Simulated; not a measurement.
**ZrCl (sextet): the correlation ladder, def2-TZVPP**

Aim: climb from Hartree-Fock through coupled cluster for ZrCl (sextet) at one geometry and basis, and see what each rung misses.

Method: def2-TZVPP, core rule «outside noble gas», up to 9 orbitals frozen; program: unnamed code, Gaussian basis.

Plan: UHF; ROHF; CCSD(T) on UHF.

## (1) The system

The geometry is a PBE0/def2-TZVP stationary point (not a proven minimum). No spin-orbit coupling is included. Elements past krypton take def2 core potentials.

2 atoms, charge 0, spin multiplicity 6.

Atoms are counted from 1 here; the program's logs count them from 0.

Bond lengths: Zr1–Cl2 3.133 Å.

Geometry (Å):

| atom | x (Å) | y (Å) | z (Å) |
| --- | --- | --- | --- |
| Zr1 | 0.0000 | 0.0000 | 0.0000 |
| Cl2 | 0.0000 | 0.0000 | 3.1330 |

In the tables R marks a restricted open-shell determinant and U an unrestricted one; energies count from the table's Hartree-Fock row.

## (2) UHF

in.yaml

```yaml
crystal:
  periodic: [false, false, false]
  atoms:
    - {symbol: Zr, position_ang: [0.000000, 0.000000, 0.000000]}
    - {symbol: Cl, position_ang: [0.000000, 0.000000, 3.133000]}
basis:
  gaussian: {orbitals: def2-TZVPP}
magnetization: {spin_polarized: true, initial_magnetization: 5}
hamiltonian: {xc: hf}
output: {orbitals: {seedname: orbitals}}
```

Command:

```sh
$ dft run in.yaml --threads 1 --pin off --events-out ev --progress --plain --max-ram 4096MiB --backend cpu
```

Output:

```text
Functional definition: HF
  name "HF"
  cite "Fock, Z. Phys. 61, 126 (1930) doi:10.1007/BF01340294"
  parent pbe
  exchange = exact_x
  correlation = 0
811 factors; their error is unknown
mean field evaluation 1: about -13763.9381 eV, gradient 1.4e1 eV
mean field evaluation 2: about -13766.0209 eV, gradient 6.0e0 eV
mean field evaluation 4: about -13766.4515 eV, gradient 8.5e-1 eV
mean field evaluation 8: about -13766.7057 eV, gradient 2.8e-1 eV
mean field evaluation 16: about -13766.7063 eV, gradient 1.9e-5 eV
mean field evaluation 32: about -13766.7053 eV, gradient 3.9e-2 eV
mean field evaluation 64: about -13766.6608 eV, gradient 1.5e-1 eV
mean field evaluation 96: about -13766.6630 eV, gradient 1.3e-1 eV
mean field evaluation 128: about -13766.7031 eV, gradient 7.1e-1 eV
mean field evaluation 160: about -13766.3604 eV, gradient 7.4e-1 eV
mean field evaluation 192: about -13766.1782 eV, gradient 1.2e0 eV
mean field evaluation 224: about -13765.7047 eV, gradient 1.0e0 eV
mean field evaluation 256: about -13765.6119 eV, gradient 2.2e0 eV
mean field evaluation 288: about -13766.6083 eV, gradient 2.3e-3 eV
mean field evaluation 320: about -13766.0780 eV, gradient 6.1e-1 eV
mean field evaluation 352: about -13766.4733 eV, gradient 6.8e-1 eV
mean field evaluation 384: about -13766.5853 eV, gradient 8.3e-2 eV
mean field evaluation 416: about -13766.4516 eV, gradient 8.5e-1 eV
mean field evaluation 448: about -13764.9482 eV, gradient 5.9e0 eV
mean field -13766.70630477 eV, -505.9171252916 hartree, gradient 6.3e-6 eV, S^2 8.765814; 13 other end points of the search recorded, 0 dependent functions left out
reference -13766.70630477 eV, -505.9171252916 hartree; 17, 12 occupied and 81, 86 virtual orbitals, 811 factors
Total energy: -13766.70630477 eV, -505.9171252916 hartree
```

Run time: 20 s. Hardware: 1 thread of AMD EPYC 7R13, shared host; peak memory 0.25 GiB.

From the report: ⟨S²⟩ of the determinant 8.766 (pure sextet: 8.75).

## (3) ROHF

Changes to in.yaml since step 2:

```diff
@@ -7,3 +7,3 @@
   gaussian: {orbitals: def2-TZVPP}
-magnetization: {spin_polarized: true, initial_magnetization: 5}
+magnetization: {spin_polarized: false, initial_magnetization: 5}
 hamiltonian: {xc: hf}
```

Launched as before.

Output:

```text
Functional definition: HF
  name "HF"
  cite "Fock, Z. Phys. 61, 126 (1930) doi:10.1007/BF01340294"
  parent pbe
  exchange = exact_x
  correlation = 0
811 factors; their error is unknown
mean field evaluation 1: about -13764.6794 eV, gradient 1.3e1 eV
mean field evaluation 2: about -13765.6096 eV, gradient 4.2e0 eV
mean field evaluation 4: about -13765.7759 eV, gradient 1.0e0 eV
mean field evaluation 8: about -13765.9732 eV, gradient 7.1e-1 eV
mean field evaluation 16: about -13766.2840 eV, gradient 3.5e-1 eV
mean field evaluation 32: about -13766.3447 eV, gradient 1.4e0 eV
mean field evaluation 64: about -13766.4095 eV, gradient 2.7e-5 eV
mean field evaluation 96: about -13765.7378 eV, gradient 2.1e0 eV
mean field evaluation 128: about -13766.4088 eV, gradient 6.7e-4 eV
mean field evaluation 160: about -13766.3645 eV, gradient 4.5e0 eV
mean field evaluation 192: about -13766.3545 eV, gradient 2.4e-1 eV
mean field evaluation 224: about -13766.4026 eV, gradient 1.0e0 eV
mean field evaluation 256: about -13766.1763 eV, gradient 7.9e-1 eV
mean field evaluation 288: about -13763.8461 eV, gradient 1.0e1 eV
mean field evaluation 320: about -13765.5471 eV, gradient 2.2e0 eV
mean field evaluation 352: about -13766.1395 eV, gradient 1.2e0 eV
mean field evaluation 384: about -13765.9475 eV, gradient 1.1e0 eV
mean field evaluation 416: about -13766.2244 eV, gradient 6.8e-1 eV
mean field evaluation 448: about -13766.3835 eV, gradient 2.8e-1 eV
mean field evaluation 480: about -13766.3129 eV, gradient 1.4e-2 eV
mean field -13766.40945599 eV, -505.9062163003 hartree, gradient 6.3e-6 eV, S^2 8.750000; 14 other end points of the search recorded, 0 dependent functions left out
reference -13766.40945599 eV, -505.9062163003 hartree; 17, 12 occupied and 81, 86 virtual orbitals, 811 factors
Total energy: -13766.40945599 eV, -505.9062163003 hartree
```

Wall time 24 s (1 thread of AMD EPYC 7R13, shared host).

(Part 1 of 2 ends here.)
